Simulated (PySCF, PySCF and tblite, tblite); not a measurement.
# (CF3CH2)3N (C₆H₆F₉N): conformers and averaged spectra, part 2 of 3

PySCF and tblite. Atoms count from 0. The steps go on from the part before.

## 3. GFN2-xTB relaxation, conformer 3

Job settings and geometry (Å):

```
{"job": {"xc": "GFN2-xTB", "basis": "xTB", "kind": "relax"}, "charge": 0, "multiplicity": 1}
F     -2.345700     0.797900     1.750500
C     -1.332800     1.684200     1.751000
F     -0.675300     1.552700     2.944600
F     -1.858800     2.930800     1.701800
C     -0.375900     1.450900     0.572000
N      0.416400     0.188000     0.497400
C     -0.432400    -1.035200     0.498400
C     -1.424500    -1.305400    -0.643400
F     -2.092100    -2.470000    -0.446400
F     -0.799600    -1.400200    -1.832800
F     -2.346800    -0.320600    -0.750900
C      1.361700     0.235300    -0.656700
C      2.378500    -0.908400    -0.837400
F      1.772100    -2.075900    -1.148000
F      3.124900    -1.094900     0.264100
F      3.226600    -0.624800    -1.852300
H     -0.948300     1.581300    -0.357700
H      0.338200     2.280000     0.595500
H     -0.995100    -1.053300     1.449300
H      0.232700    -1.907400     0.590800
H      1.963900     1.156400    -0.544000
H      0.801800     0.358200    -1.590800
```

Log:

```text
step      E/eV     max force
  0   -1671.88990    1.222
  1   -1672.01711    0.717
  2   -1672.09284    0.569
  3   -1672.11680    0.338
  4   -1672.13870    0.312
  5   -1672.15590    0.328
  6   -1672.17196    0.274
  7   -1672.17917    0.193
  8   -1672.18276    0.112
  9   -1672.18491    0.122
 10   -1672.18696    0.110
 11   -1672.18915    0.106
 12   -1672.19245    0.143
 13   -1672.19749    0.220
 14   -1672.20313    0.233
 15   -1672.20676    0.132
 16   -1672.20849    0.077
 17   -1672.20976    0.093
 18   -1672.21153    0.131
 19   -1672.21402    0.136
 20   -1672.21709    0.128
 21   -1672.22068    0.148
 22   -1672.22530    0.151
 23   -1672.23143    0.201
 24   -1672.23858    0.207
 25   -1672.24463    0.159
 26   -1672.24872    0.122
 27   -1672.25120    0.104
 28   -1672.25249    0.084
 29   -1672.25343    0.070
 30   -1672.25443    0.077
 31   -1672.25591    0.092
 32   -1672.25694    0.081
 33   -1672.25853    0.082
 34   -1672.26041    0.104
 35   -1672.26290    0.117
 36   -1672.26529    0.110
 37   -1672.26715    0.114
 38   -1672.26851    0.107
 39   -1672.26980    0.084
 40   -1672.27102    0.092
 41   -1672.27181    0.056
 42   -1672.27221    0.036
 43   -1672.27221    0.036
 44   -1672.27236    0.031
 45   -1672.27289    0.032
 46   -1672.27298    0.031
 47   -1672.27328    0.027
 48   -1672.27339    0.025
 49   -1672.27351    0.027
 50   -1672.27362    0.029
 51   -1672.27376    0.022
 52   -1672.27386    0.024
 53   -1672.27396    0.021
 54   -1672.27406    0.025
 55   -1672.27419    0.028
 56   -1672.27433    0.030
 57   -1672.27450    0.033
 58   -1672.27468    0.038
 59   -1672.27487    0.037
 60   -1672.27503    0.022
 61   -1672.27515    0.022
 62   -1672.27523    0.023
 63   -1672.27532    0.029
 64   -1672.27542    0.028
 65   -1672.27554    0.022
 66   -1672.27570    0.030
 67   -1672.27592    0.036
 68   -1672.27623    0.052
 69   -1672.27666    0.058
 70   -1672.27715    0.047
 71   -1672.27763    0.045
 72   -1672.27803    0.039
 73   -1672.27834    0.044
 74   -1672.27855    0.040
 75   -1672.27873    0.028
 76   -1672.27893    0.028
 77   -1672.27919    0.036
 78   -1672.27948    0.037
 79   -1672.27977    0.037
 80   -1672.27999    0.035
 81   -1672.28013    0.025
 82   -1672.28022    0.019
 83   -1672.28028    0.014
 84   -1672.28032    0.022
 85   -1672.28038    0.023
 86   -1672.28050    0.021
 87   -1672.28072    0.023
 88   -1672.28087    0.035
 89   -1672.28107    0.042
 90   -1672.28137    0.080
 91   -1672.28222    0.074
 92   -1672.28255    0.191
 93   -1672.28439    0.084
 94   -1672.28526    0.120
 95   -1672.28662    0.113
 96   -1672.28877    0.076
 97   -1672.28827    0.208
 98   -1672.29051    0.057
 99   -1672.29123    0.047
100   -1672.29225    0.104
101   -1672.29306    0.061
102   -1672.29382    0.055
103   -1672.29576    0.095
104   -1672.29648    0.058
105   -1672.29716    0.048
106   -1672.29802    0.098
107   -1672.29863    0.064
108   -1672.29910    0.053
109   -1672.29988    0.051
110   -1672.30055    0.062
111   -1672.30145    0.060
112   -1672.30220    0.058
113   -1672.30286    0.062
114   -1672.30346    0.055
115   -1672.30401    0.040
116   -1672.30437    0.029
117   -1672.30457    0.028
118   -1672.30471    0.027
119   -1672.30486    0.033
120   -1672.30501    0.026
121   -1672.30515    0.026
122   -1672.30525    0.025
123   -1672.30539    0.025
124   -1672.30555    0.026
125   -1672.30573    0.024
126   -1672.30591    0.029
127   -1672.30613    0.032
128   -1672.30638    0.039
129   -1672.30666    0.040
130   -1672.30697    0.040
131   -1672.30732    0.036
132   -1672.30773    0.048
133   -1672.30816    0.047
134   -1672.30858    0.050
135   -1672.30904    0.054
136   -1672.30969    0.058
137   -1672.31034    0.049
138   -1672.31102    0.044
139   -1672.31159    0.032
140   -1672.31203    0.055
141   -1672.31213    0.085
142   -1672.31271    0.045
143   -1672.31299    0.046
144   -1672.31337    0.038
145   -1672.31365    0.039
146   -1672.31405    0.046
147   -1672.31434    0.029
148   -1672.31442    0.058
149   -1672.31461    0.018
150   -1672.31469    0.014
151   -1672.31477    0.013
152   -1672.31480    0.012
153   -1672.31483    0.013
154   -1672.31485    0.011
155   -1672.31487    0.008
156   -1672.31489    0.008
157   -1672.31490    0.006
158   -1672.31491    0.007
159   -1672.31492    0.007
160   -1672.31493    0.006
161   -1672.31494    0.006
162   -1672.31495    0.006
163   -1672.31496    0.007
164   -1672.31497    0.007
165   -1672.31498    0.006
166   -1672.31499    0.005
167   -1672.31500    0.005
168   -1672.31500    0.005
169   -1672.31500    0.004
```

Hardware: 1 thread of Arm Neoverse V2, shared host.

Relaxing gained 0.425 eV and moved the atoms by 0.96 Å on average (rms).

## 4. Shieldings, conformer 1: KT3/6-31G*

Job settings and geometry (Å):

```
{"job": {"xc": "KT3", "basis": "6-31G*", "kind": "nmr", "pop": true}, "charge": 0, "multiplicity": 1}
F     -2.369627    -2.720740    -0.798138
C     -1.436681    -2.075923    -0.092060
F     -0.530448    -2.992275     0.284128
F     -2.022549    -1.644223     1.035387
C     -0.811098    -0.931774    -0.910303
N      0.037731    -0.044253    -0.160592
C      1.214685    -0.629350     0.438702
C      2.433149     0.283117     0.256676
F      2.626779     0.615889    -1.018619
F      3.546344    -0.334133     0.678560
F      2.340383     1.419608     0.958976
C     -0.619440     1.007160     0.588694
C     -0.820601     2.242431    -0.295995
F     -1.701525     2.014673    -1.285330
F      0.306807     2.652802    -0.872178
F     -1.305510     3.267211     0.415899
H     -0.235658    -1.392922    -1.718723
H     -1.630227    -0.363840    -1.355961
H      1.461207    -1.564527    -0.067627
H      1.109393    -0.832879     1.514371
H      0.001599     1.323371     1.428619
H     -1.605124     0.719962     0.974666
```

Log:

```text
coarse grid: 21072 points
cycle   1  E = -1200.1166352956  dE =  2.669e+00  |g| = 1.815e+00  |ddm| = 4.660e+00
cycle   2  E = -1198.9100210825  dE =  1.207e+00  |g| = 3.295e+00  |ddm| = 3.264e+00
cycle   3  E = -1200.6491395626  dE = -1.739e+00  |g| = 1.863e-01  |ddm| = 2.227e+00
cycle   4  E = -1200.6561881577  dE = -7.049e-03  |g| = 8.180e-02  |ddm| = 2.969e-01
cycle   5  E = -1200.6576818314  dE = -1.494e-03  |g| = 2.930e-02  |ddm| = 1.121e-01
cycle   6  E = -1200.6578643996  dE = -1.826e-04  |g| = 7.736e-03  |ddm| = 3.805e-02
cycle   7  E = -1200.6578755967  dE = -1.120e-05  |g| = 1.800e-03  |ddm| = 7.403e-03
cycle   8  E = -1200.6578762590  dE = -6.623e-07  |g| = 3.037e-04  |ddm| = 1.993e-03
final grid: 214912 points
cycle   9  E = -1200.5953468946  dE = -2.064e-04  |g| = 3.588e-02  |ddm| = 6.870e-02
cycle  10  E = -1200.5949832068  dE =  3.637e-04  |g| = 5.916e-02  |ddm| = 6.409e-02
cycle  11  E = -1200.5955427078  dE = -5.595e-04  |g| = 3.270e-03  |ddm| = 4.110e-02
cycle  12  E = -1200.5955451774  dE = -2.470e-06  |g| = 4.420e-04  |ddm| = 3.740e-03
cycle  13  E = -1200.5955452118  dE = -3.437e-08  |g| = 1.925e-04  |ddm| = 6.363e-04
cycle  14  E = -1200.5955452192  dE = -7.429e-09  |g| = 2.313e-05  |ddm| = 2.022e-04
cycle  15  E = -1200.5955452193  dE = -9.504e-11  |g| = 1.086e-05  |ddm| = 2.736e-05
converged SCF energy = -1200.5955452193

GIAO shielding tensors (ppm)
atom      isotropic    diamagn.    paramagn.     s11        s22        s33       span
  0 F      267.240     469.538    -202.298    193.007    264.945    343.767    150.760
  1 C       68.544     247.733    -179.189     64.729     69.095     71.808      7.080
  2 F      265.157     477.029    -211.871    192.349    261.595    341.527    149.178
  3 F      274.732     478.072    -203.340    201.289    274.981    347.926    146.636
  4 C      138.931     251.140    -112.209    123.749    128.579    164.464     40.715
  5 N      238.083     322.919     -84.836    192.675    258.074    263.501     70.827
  6 C      137.529     251.672    -114.143    122.296    127.220    163.071     40.775
  7 C       70.187     246.253    -176.067     66.342     71.351     72.867      6.525
  8 F      273.005     477.011    -204.006    199.409    276.287    343.320    143.911
  9 F      270.122     469.647    -199.525    194.323    267.234    348.809    154.487
 10 F      273.377     477.247    -203.870    203.130    274.367    342.634    139.504
 11 C      139.234     252.989    -113.755    119.200    131.847    166.655     47.455
 12 C       69.194     246.374    -177.180     65.425     69.283     72.874      7.449
 13 F      272.176     476.642    -204.467    200.480    263.510    352.537    152.058
 14 F      274.279     477.073    -202.794    203.949    275.989    342.900    138.951
 15 F      270.473     470.127    -199.654    194.222    269.654    347.543    153.321
 16 H       29.454      31.879      -2.425     24.883     29.705     33.774      8.891
 17 H       28.954      32.184      -3.230     23.253     31.170     32.439      9.186
 18 H       29.324      32.393      -3.069     23.724     31.377     32.871      9.147
 19 H       29.205      32.069      -2.864     24.672     29.902     33.041      8.369
 20 H       29.433      32.875      -3.442     26.504     29.548     32.248      5.744
 21 H       28.875      32.382      -3.507     23.465     30.759     32.400      8.935
```

Run time: 76 s. Hardware: 1 thread of Arm Neoverse V2, shared host; peak memory 1 GiB.

This run: HOMO -5.77 eV, LUMO 0.90 eV; dipole 1.58 D.

## 5. Single-point energy, conformer 1: B3LYP/def2-SVP

The job, as its differences from that of step 4:

```diff
@@ -1,2 +1,2 @@
-{"job": {"xc": "KT3", "basis": "6-31G*", "kind": "nmr", "pop": true}, "charge": 0, "multiplicity": 1}
+{"job": {"xc": "B3LYP", "basis": "def2-SVP", "kind": "sp"}, "charge": 0, "multiplicity": 1}
 F     -2.369627    -2.720740    -0.798138
```

Log:

```text
coarse grid: 21072 points
cycle   1  E = -1184.1443035376  dE =  2.645e+00  |g| = 1.552e+00  |ddm| = 5.036e+00
cycle   2  E = -1183.6203468557  dE =  5.240e-01  |g| = 2.414e+00  |ddm| = 2.839e+00
cycle   3  E = -1184.5534219633  dE = -9.331e-01  |g| = 8.022e-02  |ddm| = 1.753e+00
cycle   4  E = -1184.5542997360  dE = -8.778e-04  |g| = 4.962e-02  |ddm| = 1.287e-01
cycle   5  E = -1184.5548845265  dE = -5.848e-04  |g| = 7.755e-03  |ddm| = 5.780e-02
cycle   6  E = -1184.5548954354  dE = -1.091e-05  |g| = 3.558e-03  |ddm| = 1.253e-02
cycle   7  E = -1184.5548978008  dE = -2.365e-06  |g| = 4.563e-04  |ddm| = 3.238e-03
final grid: 214912 points
cycle   8  E = -1184.7094172551  dE = -7.732e-05  |g| = 8.852e-03  |ddm| = 4.119e-02
cycle   9  E = -1184.7094033456  dE =  1.391e-05  |g| = 1.266e-02  |ddm| = 1.725e-02
cycle  10  E = -1184.7094310231  dE = -2.768e-05  |g| = 6.269e-04  |ddm| = 1.054e-02
cycle  11  E = -1184.7094310877  dE = -6.455e-08  |g| = 2.477e-04  |ddm| = 7.046e-04
cycle  12  E = -1184.7094310995  dE = -1.184e-08  |g| = 6.248e-05  |ddm| = 2.289e-04
cycle  13  E = -1184.7094311001  dE = -5.771e-10  |g| = 2.404e-05  |ddm| = 6.868e-05
converged SCF energy = -1184.7094311001
```

Wall time 27 s (1 thread of Arm Neoverse V2, shared host); peak memory 0.98 GiB.

Key values: HOMO -7.14 eV, LUMO 1.06 eV; dipole 1.79 D.

## 6. Shieldings, conformer 2: KT3/6-31G*

Job settings and geometry (Å):

```
{"job": {"xc": "KT3", "basis": "6-31G*", "kind": "nmr", "pop": false}, "charge": 0, "multiplicity": 1}
F     -0.401025    -2.965363    -0.699396
C     -1.253398    -2.265051     0.064009
F     -1.751116    -3.112784     0.969243
F     -2.263997    -1.894484    -0.732072
C     -0.580007    -1.054088     0.724661
N     -0.143138    -0.121121    -0.285245
C     -0.833875     1.132027    -0.404539
C     -0.884682     1.968579     0.892197
F      0.147822     1.738494     1.705345
F     -1.991626     1.697549     1.608455
F     -0.912338     3.277870     0.631067
C      1.178945    -0.261168    -0.823177
C      2.301970     0.428430    -0.025355
F      2.189652     1.762349    -0.040609
F      3.497446     0.136031    -0.557213
F      2.338686     0.040221     1.253587
H     -1.324336    -0.604356     1.384742
H      0.246297    -1.420542     1.342336
H     -1.875559     0.961235    -0.706281
H     -0.345781     1.741673    -1.166610
H      1.212997     0.155268    -1.835044
H      1.436653    -1.321384    -0.884037
```

Log:

```text
coarse grid: 21072 points
cycle   1  E = -1200.1148740048  dE =  2.673e+00  |g| = 1.816e+00  |ddm| = 4.651e+00
cycle   2  E = -1198.9007440094  dE =  1.214e+00  |g| = 3.302e+00  |ddm| = 3.238e+00
cycle   3  E = -1200.6478802523  dE = -1.747e+00  |g| = 1.861e-01  |ddm| = 2.206e+00
cycle   4  E = -1200.6549276526  dE = -7.047e-03  |g| = 7.976e-02  |ddm| = 2.884e-01
cycle   5  E = -1200.6563514693  dE = -1.424e-03  |g| = 2.758e-02  |ddm| = 1.044e-01
cycle   6  E = -1200.6565113428  dE = -1.599e-04  |g| = 7.719e-03  |ddm| = 3.612e-02
cycle   7  E = -1200.6565223309  dE = -1.099e-05  |g| = 1.706e-03  |ddm| = 7.545e-03
cycle   8  E = -1200.6565229192  dE = -5.883e-07  |g| = 2.611e-04  |ddm| = 1.792e-03
final grid: 214912 points
cycle   9  E = -1200.5931864688  dE = -2.253e-04  |g| = 3.577e-02  |ddm| = 7.576e-02
cycle  10  E = -1200.5928274320  dE =  3.590e-04  |g| = 5.888e-02  |ddm| = 6.350e-02
cycle  11  E = -1200.5933809838  dE = -5.536e-04  |g| = 3.304e-03  |ddm| = 4.062e-02
cycle  12  E = -1200.5933834999  dE = -2.516e-06  |g| = 4.162e-04  |ddm| = 3.698e-03
cycle  13  E = -1200.5933835287  dE = -2.878e-08  |g| = 1.996e-04  |ddm| = 6.032e-04
cycle  14  E = -1200.5933835365  dE = -7.776e-09  |g| = 2.767e-05  |ddm| = 2.154e-04
cycle  15  E = -1200.5933835366  dE = -1.492e-10  |g| = 1.007e-05  |ddm| = 3.462e-05
converged SCF energy = -1200.5933835366

GIAO shielding tensors (ppm)
atom      isotropic    diamagn.    paramagn.     s11        s22        s33       span
  0 F      276.071     476.427    -200.356    204.834    269.143    354.236    149.402
  1 C       68.719     247.796    -179.077     64.927     69.220     72.009      7.082
  2 F      271.510     469.748    -198.239    197.289    272.711    344.529    147.239
  3 F      276.862     476.573    -199.711    203.108    273.030    354.448    151.340
  4 C      141.860     252.307    -110.447    123.438    134.350    167.791     44.353
  5 N      243.427     324.613     -81.185    191.676    264.419    274.187     82.510
  6 C      135.934     251.181    -115.247    115.402    132.131    160.268     44.866
  7 C       69.475     246.241    -176.766     65.281     70.135     73.011      7.730
  8 F      268.138     480.049    -211.911    198.986    275.474    329.955    130.969
  9 F      255.469     475.846    -220.377    183.546    239.741    343.119    159.574
 10 F      265.046     470.060    -205.014    194.032    255.637    345.468    151.436
 11 C      137.317     250.914    -113.597    121.126    127.096    163.729     42.603
 12 C       69.356     246.709    -177.352     66.611     69.483     71.975      5.364
 13 F      270.977     477.230    -206.253    196.796    273.185    342.950    146.153
 14 F      270.251     469.974    -199.722    195.722    268.143    346.889    151.167
 15 F      276.527     478.165    -201.639    203.148    277.246    349.186    146.037
 16 H       29.142      32.841      -3.700     23.469     31.268     32.688      9.218
 17 H       29.022      32.671      -3.649     24.010     30.578     32.479      8.469
 18 H       28.611      31.453      -2.842     23.732     29.174     32.926      9.194
 19 H       29.334      32.371      -3.037     26.129     28.940     32.934      6.805
 20 H       29.547      31.701      -2.154     25.061     29.510     34.069      9.008
 21 H       28.944      32.017      -3.073     23.142     31.119     32.570      9.428
```

It took 74 s on 1 thread of Arm Neoverse V2, shared host; peak memory 1 GiB.

In short: HOMO -5.60 eV, LUMO 0.85 eV; dipole 1.25 D.

## 7. Single-point energy, conformer 2: B3LYP/def2-SVP

The job, as its differences from that of step 6:

```diff
@@ -1,2 +1,2 @@
-{"job": {"xc": "KT3", "basis": "6-31G*", "kind": "nmr", "pop": false}, "charge": 0, "multiplicity": 1}
+{"job": {"xc": "B3LYP", "basis": "def2-SVP", "kind": "sp"}, "charge": 0, "multiplicity": 1}
 F     -0.401025    -2.965363    -0.699396
```

Log:

```text
coarse grid: 21072 points
cycle   1  E = -1184.1430133048  dE =  2.648e+00  |g| = 1.554e+00  |ddm| = 5.046e+00
cycle   2  E = -1183.6117607198  dE =  5.313e-01  |g| = 2.423e+00  |ddm| = 2.815e+00
cycle   3  E = -1184.5525472850  dE = -9.408e-01  |g| = 7.791e-02  |ddm| = 1.739e+00
cycle   4  E = -1184.5533432889  dE = -7.960e-04  |g| = 4.998e-02  |ddm| = 1.192e-01
cycle   5  E = -1184.5539301510  dE = -5.869e-04  |g| = 6.678e-03  |ddm| = 5.353e-02
cycle   6  E = -1184.5539372162  dE = -7.065e-06  |g| = 3.442e-03  |ddm| = 9.430e-03
cycle   7  E = -1184.5539392370  dE = -2.021e-06  |g| = 2.930e-04  |ddm| = 2.846e-03
final grid: 214912 points
cycle   8  E = -1184.7075373205  dE = -8.645e-05  |g| = 8.630e-03  |ddm| = 5.381e-02
cycle   9  E = -1184.7075240557  dE =  1.326e-05  |g| = 1.236e-02  |ddm| = 1.702e-02
cycle  10  E = -1184.7075506430  dE = -2.659e-05  |g| = 6.159e-04  |ddm| = 1.027e-02
cycle  11  E = -1184.7075507062  dE = -6.316e-08  |g| = 2.494e-04  |ddm| = 7.076e-04
cycle  12  E = -1184.7075507180  dE = -1.186e-08  |g| = 6.293e-05  |ddm| = 2.256e-04
cycle  13  E = -1184.7075507186  dE = -5.707e-10  |g| = 2.431e-05  |ddm| = 6.750e-05
converged SCF energy = -1184.7075507186
```

Wall time 27 s (1 thread of Arm Neoverse V2, shared host); peak memory 1 GiB.

Key values: HOMO -6.96 eV, LUMO 1.03 eV; dipole 1.47 D.

(Continued in part 3 of 3.)
